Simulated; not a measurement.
# Molecular dynamics of Ta4Cu3N8

Input:

```yaml
accuracy: low
crystal:
  lattice:
    - [-3.19872, -1.846782, 5.92892]
    - [3.19872, -1.846782, 5.92892]
    - [0.0, 3.693564, 5.92892]
  atoms:
    - { symbol: Ta, position: [0.50660074, 0.51850017, 0.49768462] }
    - { symbol: Cu, position: [-0.03460219, -0.02674623, 0.05485602] }
    - { symbol: "N", position: [0.12599096, 0.08524597, 0.12642152] }
    - { symbol: "N", position: [0.90689801, 0.92770622, 0.84040405] }
    - { symbol: Ta, position: [-0.02088155, -0.00187256, 0.49376042] }
    - { symbol: "N", position: [0.60550836, 0.61330958, 0.12928857] }
    - { symbol: "N", position: [0.36224349, 0.39593986, 0.88857191] }
    - { symbol: Ta, position: [-0.00776708, 0.4854826, -0.01232697] }
    - { symbol: Cu, position: [0.54028869, -0.02405727, 0.47593057] }
    - { symbol: "N", position: [0.63263667, 0.09684859, 0.58941358] }
    - { symbol: "N", position: [0.40338075, 0.88352736, 0.40560874] }
    - { symbol: Ta, position: [0.53307427, -0.00392504, 0.02004095] }
    - { symbol: Cu, position: [-0.03205731, 0.55168973, 0.47356664] }
    - { symbol: "N", position: [0.07141438, 0.61833041, 0.61293214] }
    - { symbol: "N", position: [0.86912161, 0.39851622, 0.39847423] }
basis:
  ecutwfc: 420.0
kpoints:
  mp_grid: { grid: [2, 2, 2] }
hamiltonian:
  xc: pbesol
scf:
  occupations: { method: fermi_dirac, width: 0.05 }
  lower_state_search: "off"
md:
  timestep: 1
  n_steps: 200
  ensemble: nvt_nose_hoover
  temperature: 1170.0
  initial_velocities: maxwell_boltzmann
  seed: 444905
  nose_hoover: { tau: 50.0, chain_length: 3 }
```

Command:

```bash
$ dft run input.yaml --threads 1 --pin off --max-ram 3072MiB --backend cpu --events-out ev --progress --plain --runs-dir out
```

It goes on from the last frame of an earlier run, with new velocities.

Output, in part (step lines):

```
md step     0: t =     0.00 fs  T =  1170.0 K  F+E_penalty+E_count = -62026.23614385 eV  E_kin = 2.117279 eV  conserved = -62024.11886507 eV  (14 SCF iters)
md step     1: t =     1.00 fs  T =  1162.6 K  F+E_penalty+E_count = -62026.22272822 eV  E_kin = 2.103887 eV  conserved = -62024.11884264 eV  (12 SCF iters)
md step     2: t =     2.00 fs  T =  1161.2 K  F+E_penalty+E_count = -62026.22020316 eV  E_kin = 2.101294 eV  conserved = -62024.11892161 eV  (12 SCF iters)
md step     3: t =     3.00 fs  T =  1165.0 K  F+E_penalty+E_count = -62026.22720750 eV  E_kin = 2.108167 eV  conserved = -62024.11907524 eV  (12 SCF iters)
md step     4: t =     4.00 fs  T =  1172.6 K  F+E_penalty+E_count = -62026.24119860 eV  E_kin = 2.121996 eV  conserved = -62024.11926710 eV  (11 SCF iters)
md step     5: t =     5.00 fs  T =  1182.4 K  F+E_penalty+E_count = -62026.25901322 eV  E_kin = 2.139646 eV  conserved = -62024.11945727 eV  (5 SCF iters)
md step     6: t =     6.00 fs  T =  1192.5 K  F+E_penalty+E_count = -62026.27746596 eV  E_kin = 2.157952 eV  conserved = -62024.11961130 eV  (4 SCF iters)
md step     7: t =     7.00 fs  T =  1201.5 K  F+E_penalty+E_count = -62026.29386646 eV  E_kin = 2.174230 eV  conserved = -62024.11970831 eV  (4 SCF iters)
[... lines left out ...]
md step   200: t =   200.00 fs  T =  1615.1 K  F+E_penalty+E_count = -62025.78432713 eV  E_kin = 2.922831 eV  conserved = -62024.11839522 eV  (12 SCF iters)
```

The steps, from the saved trajectory:

```tsv
time (fs)	T (K)	potential energy less start (eV)	conserved less start (meV/atom)
0.0	1170	0.000	0.00
6.0	1192	-0.041	-0.05
12.0	1210	-0.074	-0.04
18.0	1154	0.024	-0.04
24.0	1052	0.208	0.00
30.0	1046	0.222	0.00
36.0	1151	0.041	-0.07
42.0	1109	0.130	-0.06
48.0	1016	0.316	0.01
54.0	1084	0.219	-0.08
60.0	999	0.410	-0.04
66.0	862	0.704	0.05
72.0	997	0.527	-0.05
78.0	1060	0.519	-0.07
84.0	994	0.767	0.05
90.0	1108	0.715	-0.08
96.0	1103	0.908	0.09
102.0	1305	0.737	-0.04
108.0	1319	0.914	0.03
114.0	1213	1.264	0.11
120.0	1287	1.259	0.07
126.0	1381	1.198	0.08
132.0	1484	1.098	0.09
138.0	1604	0.938	0.11
144.0	1736	0.720	0.05
150.0	1630	0.896	0.02
156.0	1242	1.559	0.14
162.0	1007	1.952	0.16
168.0	1045	1.861	0.12
174.0	1183	1.594	0.11
180.0	1418	1.149	0.12
186.0	1741	0.520	0.04
192.0	1871	0.191	0.03
198.0	1719	0.318	0.02
```

The run went to its last step. The conserved energy stayed within 0.17 meV per atom of its start (net change 0.031 meV per atom), so the integration is sound. The mean temperature of the second half is 21 % above the set value. A run of 0.2 ps of so small a system gives no equilibrium averages. Limits of this set-up: coarse k mesh, odd electron count without spin, low accuracy level.

Mean squared displacements from the first frame to the last, about the centre of mass: Ta 0.13 Å², Cu 0.37 Å², N 0.08 Å².

Last frame:

```xyz
15
Lattice="-3.1987 -1.8468 5.9289 3.1987 -1.8468 5.9289 0.0000 3.6936 5.9289" Properties=species:S:1:pos:R:3
Ta 0.035 -0.046 8.835
Cu -0.024 -0.258 0.152
N 0.058 -0.057 1.822
N 0.045 -0.081 16.130
Ta 0.023 1.984 3.225
N 0.083 -1.858 8.110
N -0.137 1.865 9.860
Ta 1.524 -0.913 2.829
Cu -1.361 1.096 5.999
N -1.446 0.874 7.915
N 1.889 -0.965 9.996
Ta -1.552 -0.966 2.783
Cu 1.221 0.923 5.958
N 1.562 0.933 7.716
N -1.696 -1.081 9.926
```

Time of the run: 22 min on 1 thread of Arm Neoverse V1 (shared host), peak memory 0.58 GiB.
